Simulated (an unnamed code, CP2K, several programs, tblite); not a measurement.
Energy against volume for NbCu3Te2Se2 (Cmm2) from a database of computed structures, at fixed shape and fractional coordinates, computed by several methods (PBE and r2SCAN, where shown, with plane waves in the unnamed code); the cell shown is that of r2SCAN. With free coordinates or axes held, a curve is too stiff, and on another method's shape its minimum isn't the method's own volume. It is orthorhombic, Cmm2 (No. 35); conventional cell a = 8.138 Å, b = 8.341 Å, c = 5.799 Å, 24.60 Å³ an atom. Around Nb lie 2 Se at 2.44 Å and 2 Te at 2.65 Å; around Cu lie 2 Se at 2.46 Å and 2 Te at 2.61 Å; around Cu lie 2 Se at 2.47 Å and 2 Te at 2.59 Å; around Te lie 3 Cu at 2.59–2.61 Å and 1 Nb at 2.65 Å; around Se lie 1 Nb at 2.44 Å and 3 Cu at 2.46–2.47 Å. The values are computed, spin-unpolarised, and not measurements. Energies count from each curve's lowest point; fits are third-order Birch-Murnaghan.

```yaml
crystal:
  lattice:
    - [4.06877, -4.17051, 0.00000]
    - [4.06877, 4.17051, 0.00000]
    - [0.00000, 0.00000, 5.79927]
  atoms:
    - { symbol: Nb, position: [0.00000, 0.00000, 0.00403] }
    - { symbol: Cu, position: [0.50000, 0.00000, 0.01025] }
    - { symbol: Cu, position: [0.00000, 0.50000, 0.01025] }
    - { symbol: Cu, position: [0.00000, 0.00000, 0.49735] }
    - { symbol: Te, position: [0.73368, 0.73368, 0.74148] }
    - { symbol: Te, position: [0.26632, 0.26632, 0.74148] }
    - { symbol: Se, position: [0.23915, 0.76085, 0.24758] }
    - { symbol: Se, position: [0.76085, 0.23915, 0.24758] }
```

Q: GFN1-xTB (tblite), on the shape of the cell shown, as a cluster of 32 atoms at the zone centre, gives
```tsv
V (Å³/atom)	E (meV/atom)
21.650	113.35
23.126	28.39
24.602	0.00
26.078	10.61
27.554	48.70
```
What equilibrium volume and bulk modulus follow?

A: V₀ = 24.86 Å³ an atom and B₀ = 67 GPa.

Q: PBE/DZVP (CP2K), on the shape of the cell shown, gives

| V (Å³/atom) | E (meV/atom) |
| --- | --- |
| 21.650 | 169.07 |
| 23.126 | 57.03 |
| 24.602 | 6.23 |
| 26.078 | 0.00 |
| 27.554 | 24.81 |

What equilibrium volume and bulk modulus follow?

A: V₀ = 25.59 Å³ an atom and B₀ = 66 GPa.

PBE/SZV (CP2K), on the shape of the cell shown:
```csv
V (Å³/atom),E (meV/atom)
21.650,304.30
23.126,140.89
24.602,47.37
26.078,5.37
27.554,0.00
```
The lowest point is an end point, so the minimum isn't bracketed.

r2SCAN, on the shape of its own relaxed cell:

| V (Å³/atom) | E (meV/atom) |
| --- | --- |
| 23.126 | 23.03 |
| 23.864 | 5.42 |
| 24.602 | 0.00 |
| 25.340 | 4.90 |
| 26.078 | 18.53 |

V₀ = 24.60 Å³ an atom and B₀ = 75 GPa.

PBE, on the shape of its own relaxed cell:
```tsv
V (Å³/atom)	E (meV/atom)
23.738	21.44
24.496	5.03
25.253	0.00
26.011	4.61
26.769	17.35
```
V₀ = 25.25 Å³ an atom and B₀ = 68 GPa.

Wall-clock times, where recorded: PBE single point in the unnamed code (5 runs, 8 atoms), 18 to 22 s each on 2 threads; r2SCAN single point in the unnamed code (5 runs, 8 atoms), 39 to 46 s each on 2 threads. They ran on Arm Neoverse V1. The hosts were shared, so the times are rough. The unnamed code was a development build.
